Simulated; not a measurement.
# SnSe: energy over the lattice constants a and c, part 2 of 4

Aim: map the energy of SnSe (P4/nmm, No. 129; 4 atoms in the cell) over two coordinates, and find its wells, ridges and stiffness.

DFT PBE+D3(BJ), scalar-relativistic, plane waves, PAW. The steps go on from the part before.

## Step 3: Relaxing cell and atoms

File input.yaml:

```yaml
crystal:
  lattice:
    - [4.2853274191, 0.0, 0.0]
    - [0.0, 4.2853274191, 0.0]
    - [0.0, 0.0, 10.99069213]
  atoms:
    - { symbol: Sn, position: [0.5, 0.0, 0.37222911] }
    - { symbol: Sn, position: [0.0, 0.5, 0.62777089] }
    - { symbol: Se, position: [0.5, 0.0, 0.61603949] }
    - { symbol: Se, position: [0.0, 0.5, 0.38396051] }
basis:
  ecutwfc: 420
kpoints:
  mp_grid: { grid: [6, 6, 4] }
hamiltonian:
  xc: pbe
  dispersion: d3bj
scf:
  occupations: { method: gaussian, width: 0.02 }
output:
  forces: true
  stress: true
  eigenvalues: true
  write_density: true
  write_potential: true
  elf: true
  volumetric_format: npy
relax:
  adjacent_minimum: "off"
  f_tol: 0.005
  max_steps: 80
  cell: { stress_tol: 0.05 }
```

Started as:

```
$ dft run input.yaml --threads 1 --pin off --max-ram 2048MiB --backend cpu --events-out ev --progress --plain --runs-dir out
```

Standard output:

```text
Warning: RAYON_NUM_THREADS=1 ignored (pool sized by the plan → 1); use --threads N
Engine: dft, aarch64-unknown-linux-gnu
Pseudopotentials: kind: paw
Pseudopotential: Sn, paw, valence charge 14, recommended cutoff 420 eV (normal), Sn.paw
Pseudopotential: Se, paw, valence charge 16, recommended cutoff 420 eV (normal), Se.paw
Functional definition: PBE
  parameter kappa = 0.804
  parameter beta = 0.06672455060314922
  exchange = pbe_x(kappa = kappa, mu = beta*pi^2/3)
  correlation = pbe_c(beta = beta)
Crystal: 4 atoms, lattice volume = 201.833 Å³
Basis set: ecut = 420 eV, 3933 PW (Γ), exchange–correlation on 60×60×150 points (8 copies of the dense FFT grid, shifted against one another)
Bands: 36, of which v1, the nominal top of the filled ones, is band 30 counted from 1 (29 counted from 0)
Symmetry: 16 space group operations
Space group: P4/nmm (ITA 129), of the structure as read, at distance tolerance 5.9e-5 Å
k-points: 30 of 144
Non-local potential: Sn, projectors of the file, l = 0: 2, l = 1: 2, l = 2: 2, l = 3: 2
Non-local potential: Se, projectors of the file, l = 0: 2, l = 1: 2, l = 2: 3, l = 3: 1
PAW form: soft (Blöchl's): semilocal exchange-correlation on the pseudo side does not see the compensation charge
PAW one-centre angular grid: Sn, 590 points (default); XC on 64 Gauss nodes
PAW one-centre angular grid: Se, 590 points (default); XC on 64 Gauss nodes
Initial density: superposition of atomic densities (neutral atoms: chi_scale 0, normalization atom), corrected by the library's trained network
Initial wavefunctions: pseudopotential atomic-orbital guess
Functional: x = pbe(κ = 0.804, μ = 0.2195149727645171), c = pbe(β = 0.06672455060314922)
SCF iter   1: F=—  HF=-22989.107030 eV  |F-HF|=—  |Δ(HF+E_count)|=         —  Δρ=9.69e-4  dr2=7.58e-3  ethr=1.77e-3  ⟨swp⟩=7.3  Hψ=4606  notcnv=0
preconditioner: auto → Resta (q_TF=auto, 2.229 Å⁻¹)  ε∞=2.0  [insulator: Δε(μ)=1.532 eV  Ē_g=16.445 eV  σ=0.020 eV  W_gap=1.00  n_scr=38 (ndim 8)  ℏωp=16.5 eV  f_vac=0.434  D(μ)=0.00/eV (n_scr^D=0)  ε∞_Penn≈2.0  vacuum switching on, ρ_ref=2.0e-2 e/Å³]
SCF iter   2: F=—  HF=-22989.105039 eV  |F-HF|=—  |Δ(HF+E_count)|=   1.99e-3  Δρ=6.11e-4  dr2=1.77e-3  ethr=1.26e-5  ⟨swp⟩=2.8  Hψ=2154  notcnv=0  defer=49
SCF iter   3: F=—  HF=-22989.105065 eV  |F-HF|=—  |Δ(HF+E_count)|=   2.57e-5  Δρ=2.67e-4  dr2=1.76e-4  ethr=2.95e-6  ⟨swp⟩=2.0  Hψ=2062  notcnv=0  defer=49
SCF iter   4: F=—  HF=-22989.105014 eV  |F-HF|=—  |Δ(HF+E_count)|=   5.10e-5  Δρ=1.17e-4  dr2=2.25e-5  ethr=2.94e-7  ⟨swp⟩=2.0  Hψ=1953  notcnv=0  defer=49
SCF iter   5: F=—  HF=-22989.104938 eV  |F-HF|=—  |Δ(HF+E_count)|=   7.59e-5  Δρ=6.76e-5  dr2=1.30e-5  ethr=3.74e-8  ⟨swp⟩=2.5  Hψ=2055  notcnv=0  defer=49
SCF iter   6: F=—  HF=-22989.104932 eV  |F-HF|=—  |Δ(HF+E_count)|=   5.55e-6  Δρ=1.61e-5  dr2=5.35e-7  ethr=2.16e-8  ⟨swp⟩=2.0  Hψ=1631  notcnv=0  defer=49
iter 7 did not close the SCF: its close was put off until two iterations running show no level that it waits for move by more than its bar (scf_convergence_deferred on its scf_iter line)
SCF iter   7: F=-22989.104932 eV  HF=-22989.104932 eV  |F-HF|=4.79e-9  |Δ(HF+E_count)|=   9.59e-8  Δρ=1.52e-6  dr2=6.14e-9  ethr=1.67e-10  ⟨swp⟩=14.3  Hψ=8616  notcnv=0
iter 8 did not close the SCF: its close was put off until two iterations running show no level that it waits for move by more than its bar (scf_convergence_deferred on its scf_iter line)
SCF iter   8: F=-22989.104932 eV  HF=-22989.104932 eV  |F-HF|=5.46e-10  |Δ(HF+E_count)|=   7.61e-9  Δρ=5.23e-7  dr2=1.62e-9  ethr=1.02e-11  ⟨swp⟩=6.3  Hψ=6698  notcnv=0
SCF iter   9: F=-22989.104932 eV  HF=-22989.104932 eV  |F-HF|=7.64e-11  |Δ(HF+E_count)|=  3.67e-10  Δρ=1.53e-7  dr2=4.07e-11  ethr=2.70e-12  ⟨swp⟩=5.9  Hψ=6177  notcnv=0
SCF 1 converged in 9 iterations: F = -22989.104932 eV  dr2 = 4.07e-11
relax step   1: F+E_penalty+E_count = -22989.10493204 eV  Δ(F+E_penalty+E_count) = +0.000e0 eV  max|allowed force component| = 1.826e-1 eV/Å  Δτ_max = 0.0000 Å  P = +0.084 GPa  Ω = 201.833 Å³  (9 SCF iters, dr2 threshold 1.00e-7 eV, accepted)
Crystal: 4 atoms, lattice volume = 200.521 Å³
Basis set: ecut = 420 eV, 3901 PW (Γ), exchange–correlation on 60×60×150 points (8 copies of the dense FFT grid, shifted against one another)
Initial density: handed on by an earlier stage of this run
Initial wavefunctions: those handed on with the density
iter 1 solved again at ethr=1.82e-5 eV; its pass at ethr=3.10e-3 eV (dr2=1.09e-2 eV) is discarded
SCF iter   1: F=—  HF=-22989.116537 eV  |F-HF|=—  |Δ(HF+E_count)|=         —  Δρ=2.01e-3  dr2=1.01e-2  ethr=1.82e-5  ⟨swp⟩=2.7  Hψ=5407  notcnv=0
preconditioner: auto → Resta (q_TF=auto, 2.231 Å⁻¹)  ε∞=2.0  [insulator: Δε(μ)=1.533 eV  Ē_g=16.420 eV  σ=0.020 eV  W_gap=1.00  n_scr=38 (ndim 8)  ℏωp=16.6 eV  f_vac=0.433  D(μ)=0.00/eV (n_scr^D=0)  ε∞_Penn≈2.0  vacuum switching on, ρ_ref=2.0e-2 e/Å³]
SCF iter   2: F=—  HF=-22989.114572 eV  |F-HF|=—  |Δ(HF+E_count)|=   1.97e-3  Δρ=1.05e-3  dr2=1.90e-3  ethr=1.69e-5  ⟨swp⟩=2.0  Hψ=1432  notcnv=0
SCF iter   3: F=—  HF=-22989.114293 eV  |F-HF|=—  |Δ(HF+E_count)|=   2.79e-4  Δρ=2.32e-4  dr2=2.16e-4  ethr=3.16e-6  ⟨swp⟩=2.6  Hψ=1665  notcnv=0
SCF iter   4: F=—  HF=-22989.114181 eV  |F-HF|=—  |Δ(HF+E_count)|=   1.12e-4  Δρ=5.04e-5  dr2=2.66e-6  ethr=3.60e-7  ⟨swp⟩=2.0  Hψ=1600  notcnv=0
SCF iter   5: F=-22989.114183 eV  HF=-22989.114183 eV  |F-HF|=1.65e-7  |Δ(HF+E_count)|=   1.99e-6  Δρ=1.56e-5  dr2=2.20e-7  ethr=6.67e-10  ⟨swp⟩=12.4  Hψ=9399  notcnv=0
SCF 2 converged in 5 iterations: F = -22989.114183 eV  dr2 = 2.20e-7
  Residual-converged pass: ⟨swp⟩=1.0  Hψ=1200  notcnv=0  max |occ|·‖R‖ = 7.1e-9 eV (tolerance 1.0e-8 eV)  dr2=2.20e-7  dr2_onsite=7.62e-8  max |Δocc| = 0.0e0
relax step   2: F+E_penalty+E_count = -22989.11418282 eV  Δ(F+E_penalty+E_count) = -9.251e-3 eV  max|allowed force component| = 3.830e-2 eV/Å  Δτ_max = 0.0718 Å  P = -0.148 GPa  Ω = 200.521 Å³  energy of the carried Pulay correction = +1.123e-4 eV  (5 SCF iters, dr2 threshold 4.00e-7 eV, accepted)
Crystal: 4 atoms, lattice volume = 199.294 Å³
Basis set: ecut = 420 eV, 3885 PW (Γ), exchange–correlation on 60×60×150 points (8 copies of the dense FFT grid, shifted against one another)
iter 1 solved again at ethr=3.02e-7 eV; its pass at ethr=3.10e-3 eV (dr2=1.81e-4 eV) is discarded
SCF iter   1: F=—  HF=-22989.115252 eV  |F-HF|=—  |Δ(HF+E_count)|=         —  Δρ=1.51e-4  dr2=7.45e-5  ethr=3.02e-7  ⟨swp⟩=3.0  Hψ=5549  notcnv=0
preconditioner: auto → Resta (q_TF=auto, 2.234 Å⁻¹)  ε∞=2.0  [insulator: Δε(μ)=1.533 eV  Ē_g=16.438 eV  σ=0.020 eV  W_gap=1.00  n_scr=38 (ndim 8)  ℏωp=16.6 eV  f_vac=0.432  D(μ)=0.00/eV (n_scr^D=0)  ε∞_Penn≈2.0  vacuum switching on, ρ_ref=2.0e-2 e/Å³]
SCF iter   2: F=—  HF=-22989.115160 eV  |F-HF|=—  |Δ(HF+E_count)|=   9.17e-5  Δρ=8.21e-5  dr2=1.36e-5  ethr=1.24e-7  ⟨swp⟩=2.0  Hψ=1258  notcnv=0
SCF iter   3: F=—  HF=-22989.115159 eV  |F-HF|=—  |Δ(HF+E_count)|=   6.79e-7  Δρ=2.53e-5  dr2=2.34e-6  ethr=2.27e-8  ⟨swp⟩=2.6  Hψ=1465  notcnv=0
SCF iter   4: F=-22989.115159 eV  HF=-22989.115159 eV  |F-HF|=4.10e-8  |Δ(HF+E_count)|=   8.71e-8  Δρ=5.24e-6  dr2=4.41e-8  ethr=2.92e-10  ⟨swp⟩=8.8  Hψ=7642  notcnv=0
SCF 3 converged in 4 iterations: F = -22989.115159 eV  dr2 = 4.41e-8
relax step   3: F+E_penalty+E_count = -22989.11515939 eV  Δ(F+E_penalty+E_count) = -9.766e-4 eV  max|allowed force component| = 4.284e-3 eV/Å  Δτ_max = 0.0054 Å  P = -0.035 GPa  Ω = 199.294 Å³  energy of the carried Pulay correction = +2.179e-4 eV  (4 SCF iters, dr2 threshold 1.75e-7 eV, accepted)
[... from here on, the SCF cycles and remarks between the steps are left out ...]
relax step   4: F+E_penalty+E_count = -22989.11636832 eV  Δ(F+E_penalty+E_count) = -1.209e-3 eV  max|allowed force component| = 2.684e-2 eV/Å  Δτ_max = 0.0114 Å  P = +0.043 GPa  Ω = 197.239 Å³  energy of the carried Pulay correction = +3.963e-4 eV  (5 SCF iters, dr2 threshold 2.87e-8 eV, accepted)
relax step   5: F+E_penalty+E_count = -22989.12145547 eV  Δ(F+E_penalty+E_count) = -5.087e-3 eV  max|allowed force component| = 1.343e-1 eV/Å  Δτ_max = 0.0663 Å  P = +0.366 GPa  Ω = 186.377 Å³  energy of the carried Pulay correction = +1.371e-3 eV  (7 SCF iters, dr2 threshold 4.50e-8 eV, accepted)
relax step   6: F+E_penalty+E_count = -22989.12612874 eV  Δ(F+E_penalty+E_count) = -4.673e-3 eV  max|allowed force component| = 2.276e-1 eV/Å  Δτ_max = 0.0677 Å  P = +0.599 GPa  Ω = 177.172 Å³  energy of the carried Pulay correction = +2.240e-3 eV  (6 SCF iters, dr2 threshold 4.00e-7 eV, accepted)
relax step   7: F+E_penalty+E_count = -22989.13901275 eV  Δ(F+E_penalty+E_count) = -1.288e-2 eV  max|allowed force component| = 2.843e-1 eV/Å  Δτ_max = 0.0866 Å  P = +0.677 GPa  Ω = 167.724 Å³  energy of the carried Pulay correction = +3.178e-3 eV  (7 SCF iters, dr2 threshold 4.00e-7 eV, accepted)
relax step   8: F+E_penalty+E_count = -22989.16975884 eV  Δ(F+E_penalty+E_count) = -3.075e-2 eV  max|allowed force component| = 2.470e-1 eV/Å  Δτ_max = 0.1061 Å  P = +0.441 GPa  Ω = 158.702 Å³  energy of the carried Pulay correction = +4.120e-3 eV  (7 SCF iters, dr2 threshold 4.00e-7 eV, accepted)
relax step   9: F+E_penalty+E_count = -22989.21970595 eV  Δ(F+E_penalty+E_count) = -4.995e-2 eV  max|allowed force component| = 8.682e-2 eV/Å  Δτ_max = 0.1307 Å  P = +0.013 GPa  Ω = 148.933 Å³  energy of the carried Pulay correction = +5.194e-3 eV  (7 SCF iters, dr2 threshold 4.00e-7 eV, accepted)
relax step  10: F+E_penalty+E_count = -22989.25869314 eV  Δ(F+E_penalty+E_count) = -3.899e-2 eV  max|allowed force component| = 3.900e-1 eV/Å  Δτ_max = 0.0944 Å  P = +0.518 GPa  Ω = 139.549 Å³  energy of the carried Pulay correction = +6.284e-3 eV  (7 SCF iters, dr2 threshold 4.00e-7 eV, accepted)
relax step  11: F+E_penalty+E_count = -22989.37425247 eV  Δ(F+E_penalty+E_count) = -1.156e-1 eV  max|allowed force component| = 5.109e-2 eV/Å  Δτ_max = 0.1907 Å  P = -0.886 GPa  Ω = 131.489 Å³  energy of the carried Pulay correction = +7.269e-3 eV  (7 SCF iters, dr2 threshold 4.00e-7 eV, accepted)
relax step  12: F+E_penalty+E_count = -22989.47669421 eV  Δ(F+E_penalty+E_count) = -1.024e-1 eV  max|allowed force component| = 4.527e-1 eV/Å  Δτ_max = 0.1165 Å  P = +0.368 GPa  Ω = 120.429 Å³  energy of the carried Pulay correction = +8.700e-3 eV  (7 SCF iters, dr2 threshold 4.00e-7 eV, accepted)
relax step  13: F+E_penalty+E_count = -22989.59578949 eV  Δ(F+E_penalty+E_count) = -1.191e-1 eV  max|allowed force component| = 5.697e-1 eV/Å  Δτ_max = 0.1939 Å  P = +1.086 GPa  Ω = 111.051 Å³  energy of the carried Pulay correction = +9.990e-3 eV  (7 SCF iters, dr2 threshold 4.00e-7 eV, accepted)
relax step  14: F+E_penalty+E_count = -22989.69479075 eV  Δ(F+E_penalty+E_count) = -9.900e-2 eV  max|allowed force component| = 2.769e-1 eV/Å  Δτ_max = 0.1942 Å  P = +0.727 GPa  Ω = 107.428 Å³  energy of the carried Pulay correction = +1.051e-2 eV  (6 SCF iters, dr2 threshold 4.00e-7 eV, accepted)
relax step  15: F+E_penalty+E_count = -22989.63523988 eV  Δ(F+E_penalty+E_count) = +5.955e-2 eV  max|allowed force component| = 9.235e-2 eV/Å  Δτ_max = 0.1957 Å  P = -0.703 GPa  Ω = 108.684 Å³  energy of the carried Pulay correction = +1.033e-2 eV  (7 SCF iters, dr2 threshold 4.00e-7 eV, rejected (line search))
relax step  16: F+E_penalty+E_count = -22989.73068811 eV  Δ(F+E_penalty+E_count) = -3.590e-2 eV  max|allowed force component| = 1.369e-1 eV/Å  Δτ_max = 0.0978 Å  P = +0.230 GPa  Ω = 106.711 Å³  energy of the carried Pulay correction = +1.061e-2 eV  (10 SCF iters, accepted)
relax step  17: F+E_penalty+E_count = -22989.74586564 eV  Δ(F+E_penalty+E_count) = -1.518e-2 eV  max|allowed force component| = 4.163e-2 eV/Å  Δτ_max = 0.1000 Å  P = +0.080 GPa  Ω = 106.194 Å³  energy of the carried Pulay correction = +1.069e-2 eV  (6 SCF iters, dr2 threshold 4.00e-7 eV, accepted)
relax step  18: F+E_penalty+E_count = -22989.74749626 eV  Δ(F+E_penalty+E_count) = -1.631e-3 eV  max|allowed force component| = 7.644e-3 eV/Å  Δτ_max = 0.0395 Å  P = -0.007 GPa  Ω = 106.276 Å³  energy of the carried Pulay correction = +1.068e-2 eV  (5 SCF iters, dr2 threshold 1.08e-7 eV, accepted)
relax step  19: F+E_penalty+E_count = -22989.74755207 eV  Δ(F+E_penalty+E_count) = -5.581e-5 eV  max|allowed force component| = 1.370e-3 eV/Å  Δτ_max = 0.0076 Å  P = +0.001 GPa  Ω = 106.257 Å³  energy of the carried Pulay correction = +1.068e-2 eV  (5 SCF iters, dr2 threshold 3.65e-9 eV, accepted)
Basis set: ecut = 420 eV, 2073 PW (Γ), exchange–correlation on 60×60×90 points (8 copies of the dense FFT grid, shifted against one another)
Initial wavefunctions: pseudopotential atomic-orbital guess (no wavefunctions were taken with the density)
iter 1 solved again at ethr=1.37e-7 eV; its pass at ethr=3.10e-3 eV (dr2=8.19e-5 eV) is discarded
SCF iter   1: F=—  HF=-22989.745328 eV  |F-HF|=—  |Δ(HF+E_count)|=         —  Δρ=1.19e-4  dr2=1.90e-6  ethr=1.37e-7  ⟨swp⟩=3.1  Hψ=7242  notcnv=0
SCF iter   2: F=—  HF=-22989.745312 eV  |F-HF|=—  |Δ(HF+E_count)|=   1.53e-5  Δρ=6.11e-5  dr2=5.86e-7  ethr=3.17e-9  ⟨swp⟩=2.0  Hψ=1980  notcnv=0
SCF iter   3: F=—  HF=-22989.745315 eV  |F-HF|=—  |Δ(HF+E_count)|=   2.59e-6  Δρ=1.74e-5  dr2=6.91e-8  ethr=9.77e-10  ⟨swp⟩=2.1  Hψ=1650  notcnv=0
SCF iter   4: F=—  HF=-22989.745315 eV  |F-HF|=—  |Δ(HF+E_count)|=   2.14e-7  Δρ=1.73e-6  dr2=1.95e-9  ethr=1.15e-10  ⟨swp⟩=2.0  Hψ=1980  notcnv=0
SCF iter   5: F=—  HF=-22989.745315 eV  |F-HF|=—  |Δ(HF+E_count)|=  3.06e-10  Δρ=5.17e-7  dr2=9.14e-11  ethr=3.26e-12  ⟨swp⟩=2.0  Hψ=1980  notcnv=0
SCF iter   6: F=-22989.745315 eV  HF=-22989.745315 eV  |F-HF|=7.28e-12  |Δ(HF+E_count)|=  5.09e-11  Δρ=2.86e-8  dr2=4.32e-13  ethr=1.00e-12  ⟨swp⟩=5.9  Hψ=4790  notcnv=0
SCF 20 converged in 6 iterations: F = -22989.745315 eV  dr2 = 4.32e-13
relax step  20: F+E_penalty+E_count = -22989.74531500 eV  Δ(F+E_penalty+E_count) = +2.237e-3 eV  max|allowed force component| = 1.381e-3 eV/Å  Δτ_max = 0.0000 Å  P = -0.010 GPa  Ω = 106.257 Å³  stress off target by 1.50e-2 GPa  SCF on the basis re-selected at this cell (its energy is not comparable with the rows above)  (6 SCF iters)
basis re-selected at this cell: Δ(F+E_penalty+E_count) = +2.237e-3 eV, ΔP = -0.011 GPa vs the last step (what re-selecting the basis moved, of the pressure what is left beyond the Pulay correction that the steps carried, after the strain that the cell walked since its last selection, with what the two solves' SCF thresholds leave and, on support functions, any second-order correction that the steps lacked; it is no measure of the basis error at this ecutwfc). The dense FFT grid was sized anew with the basis: this SCF ran on 30×30×45 points, the steps before it on 30×30×75, so part of this shift can come from that change (see relax.cell in the input reference). This SCF's stress stands 1.50e-2 GPa from its target on what of the cell is left free (relax.cell.stress_tol is 5.00e-2 GPa) and its largest allowed force component is 1.38e-3 eV/Å (relax.f_tol is 5.00e-3 eV/Å): within both
SCF converged after 6 iterations
Free energy (F): -22989.745315 eV
Harris-Foulkes:  -22989.745315 eV  (|F-HF|=7.28e-12)
Internal energy: -22989.745315 eV  (E = F + TS)
E sigma→0 (E₀):  -22989.745315 eV
Fermi energy:    9.791048 eV
--- Per-component energies (eV) ---
  E_band       = -933.067460
  E_kinetic    = 607.660422
  E_local      = -6560.940525  (includes V_loc(G=0)·N_el)
  E_nonlocal   = -1256.963448
  E_hartree    = 3464.436374
  E_xc         = -975.812234
  E_vxc        = -390.539230  (∫ρ·V_xc dr)
  E_paw        = -12088.120137  (= ΣΔE_a)
  E_vpaw       = -261.156148  (= ΣTr[D̂ρ^β])
  E_aug_tail   = -0.001254  (compensation charges beyond the density's cutoff)
  E_ewald      = -6178.552247
  E_disp       = -1.452265  (pairwise vdW)
  E_smearing   = -0.000000  (= −TS)
  E_closure    = 0.000000  (closes the sum)
  Σ components = -22989.745315   (vs F -22989.745315, Δ=0.00e0)
--- Forces (eV/Å), atoms counted from 1 ---
  atom   1  Sn    -0.00000000     0.00000000    -0.00138128
  atom   2  Sn     0.00000000     0.00000000     0.00138128
  atom   3  Se    -0.00000000     0.00000000     0.00085783
  atom   4  Se     0.00000000     0.00000000    -0.00085783
  max |Σ_I F_I| component: 1.08e-19 eV/Å
--- Stress (GPa, compression-positive) ---
       -0.007158      -0.000000      -0.000000
       -0.000000      -0.007158      -0.000000
       -0.000000      -0.000000      -0.015019
  P = ⅓ Tr σ = -0.0098 GPa (-0.098 kbar)
--- Band table (eV; the first three rows and the last of 30) ---
  k-point 0: bands = ["-38.2941", "-38.2940", "-38.2923", "-38.2922", "-38.2909", "-38.2909", "-38.2899", "-38.2899", "-38.2897", "-38.2897", "-12.1737", "-12.1432", "-12.1413", "-12.1409", "-12.1409", "-12.1360", "-12.1346", "-12.1264", "-12.1216", "-12.1216", "-4.5921", "-3.3168", "3.4700", "3.8172", "4.4818", "5.7077", "5.7077", "7.1783", "7.1783", "7.2221", "12.4143", "13.8051", "13.9227", "13.9227", "14.9775", "14.9775"]
  k-point 1: bands = ["-38.2941", "-38.2940", "-38.2923", "-38.2922", "-38.2909", "-38.2909", "-38.2898", "-38.2898", "-38.2897", "-38.2897", "-12.1676", "-12.1447", "-12.1421", "-12.1382", "-12.1382", "-12.1370", "-12.1334", "-12.1276", "-12.1245", "-12.1245", "-4.4406", "-3.5469", "2.8752", "3.7994", "5.3666", "5.8888", "5.8888", "6.9197", "6.9197", "8.2551", "11.7361", "12.6460", "13.7927", "13.7927", "14.0982", "14.4103"]
  k-point 2: bands = ["-38.2940", "-38.2940", "-38.2923", "-38.2923", "-38.2909", "-38.2909", "-38.2898", "-38.2898", "-38.2898", "-38.2898", "-12.1549", "-12.1548", "-12.1396", "-12.1395", "-12.1314", "-12.1314", "-12.1314", "-12.1314", "-12.1305", "-12.1305", "-4.0338", "-4.0306", "3.0212", "3.0233", "6.3649", "6.3649", "6.3682", "6.3682", "7.7083", "7.7134", "11.6364", "11.6441", "13.3303", "13.3344", "14.0568", "14.0568"]
  k-point 29: bands = ["-38.2941", "-38.2941", "-38.2921", "-38.2921", "-38.2908", "-38.2908", "-38.2898", "-38.2898", "-38.2898", "-38.2898", "-12.1579", "-12.1579", "-12.1400", "-12.1400", "-12.1352", "-12.1352", "-12.1351", "-12.1351", "-12.1159", "-12.1159", "-3.2695", "-3.2695", "2.5009", "2.5009", "4.5836", "4.5836", "4.5875", "4.5875", "8.6293", "8.6293", "10.9618", "10.9618", "14.2915", "14.2915", "14.2919", "14.2919"]
--- Relaxed structure (19 steps of the walk, 18 accepted, 1 SCFs on fresh bases) ---
  F+E_penalty+E_count = -22989.74531500 eV   max|allowed force component| = 1.381e-3 eV/Å   (the final SCF, on the basis selected at the relaxed cell)
  cell:  # Å, volume = 106.2573 Å³
    - [4.213014665569772, -4.8365555642381516e-34, 0.0]
    - [-9.673111128476302e-35, 4.213014665569772, 0.0]
    - [0.0, 0.0, 5.986499112285968]
  atoms:
    - { symbol: Sn, position: [0.5, 1.2398666300351659e-36, 0.25014967671302724] }
    - { symbol: Sn, position: [5.623288919407203e-36, 0.5, 0.7498503232869728] }
    - { symbol: Se, position: [0.5, 9.875043956032578e-38, 0.7499237797364137] }
    - { symbol: Se, position: [-4.5150895421191506e-36, 0.5, 0.2500762202635863] }
```

Run time: 4.6 min. Hardware: 1 thread of Arm Neoverse V1, shared host; peak memory 0.53 GiB.

The steps of the relaxation:

```csv
step,energy from step 1 (eV/cell),largest force component (eV/Å),pressure (GPa),volume (Å³)
1,0.0000,0.1826,0.08,201.83
2,-0.0093,0.0383,-0.15,200.52
3,-0.0102,0.0043,-0.03,199.29
4,-0.0114,0.0268,0.04,197.24
5,-0.0165,0.1343,0.37,186.38
6,-0.0212,0.2276,0.60,177.17
7,-0.0341,0.2843,0.68,167.72
8,-0.0648,0.2470,0.44,158.70
9,-0.1148,0.0868,0.01,148.93
10,-0.1538,0.3900,0.52,139.55
11,-0.2693,0.0511,-0.89,131.49
12,-0.3718,0.4527,0.37,120.43
13,-0.4909,0.5697,1.09,111.05
14,-0.5899,0.2769,0.73,107.43
15,-0.5303,0.0924,-0.70,108.68
16,-0.6258,0.1369,0.23,106.71
17,-0.6409,0.0416,0.08,106.19
18,-0.6426,0.0076,-0.01,106.28
19,-0.6426,0.0014,0.00,106.26
20,-0.6404,0.0014,-0.01,106.26
```

Step 1 is the start. Step 20 repeats the geometry before it on a plane-wave basis chosen anew for that cell, so its energy need not be comparable with the rows above. Step 15 was tried and not accepted.

|  | before | after | change |
| --- | --- | --- | --- |
| a (Å) | 4.285 | 4.213 | -1.7 % |
| b (Å) | 4.285 | 4.213 | -1.7 % |
| c (Å) | 10.991 | 5.986 | -45.5 % |
| volume (Å³/atom) | 50.46 | 26.56 | -47.4 % |
| shortest distance (Å) | 2.680 | 2.979 | +11.2 % |
| space group (0.01 Å) | P4/nmm | I4/mmm | changed |

The run keeps the 16 symmetry operations of the start, so it could not have lowered the symmetry.

Density in a lattice plane of the grid's cell (edges 4.21 and 5.99 Å, at 0.000 of the third edge), which holds Sn and Se.

Ten even steps from '0' (0.02 e/Å³) to '9' (41.31 e/Å³):
```
0000000000000000
0000000000000000
0000000000000000
0000000242000000
0000001595100000
0000000242000000
0000000000000000
0000000000000000
0000000000000000
0000000000000000
0000000000000000
0000000000000000
0000000000000000
0000000121000000
0000001232100000
0000000121000000
0000000000000000
0000000000000000
0000000000000000
0000000000000000
```
Columns run along the first of these edges and rows up along the second, over one cell in 16 and 20 even steps from the bottom left corner. Atoms in the plane (fractional): Sn at (0.50, 0.25), Se at (0.50, 0.75).

ELF in the same plane.

Ten even steps from '0' (0.00) to '9' (0.79):
```
0002357888753200
0014689999986410
0126899989998621
0137998535899731
0137997313799731
0137998535899731
0126899989998621
0014689999986410
0002357888753200
0000123444321000
0001233333332100
0012334444433210
0013343222343310
0123442000244321
0123441000144321
0123442000244321
0013344222443310
0012334444433210
0001233333332100
0000123444321000
```
Columns run along the first of these edges and rows up along the second, over one cell in 16 and 20 even steps from the bottom left corner. Atoms in the plane (fractional): Sn at (0.50, 0.25), Se at (0.50, 0.75).

Both are smooth fields of the valence electrons: close to the nuclei they are not physical.

The highest ELF values outside the cores: 0.79 in the shell around Se, 0.8 Å from Se.

(Continued in part 3 of 4.)
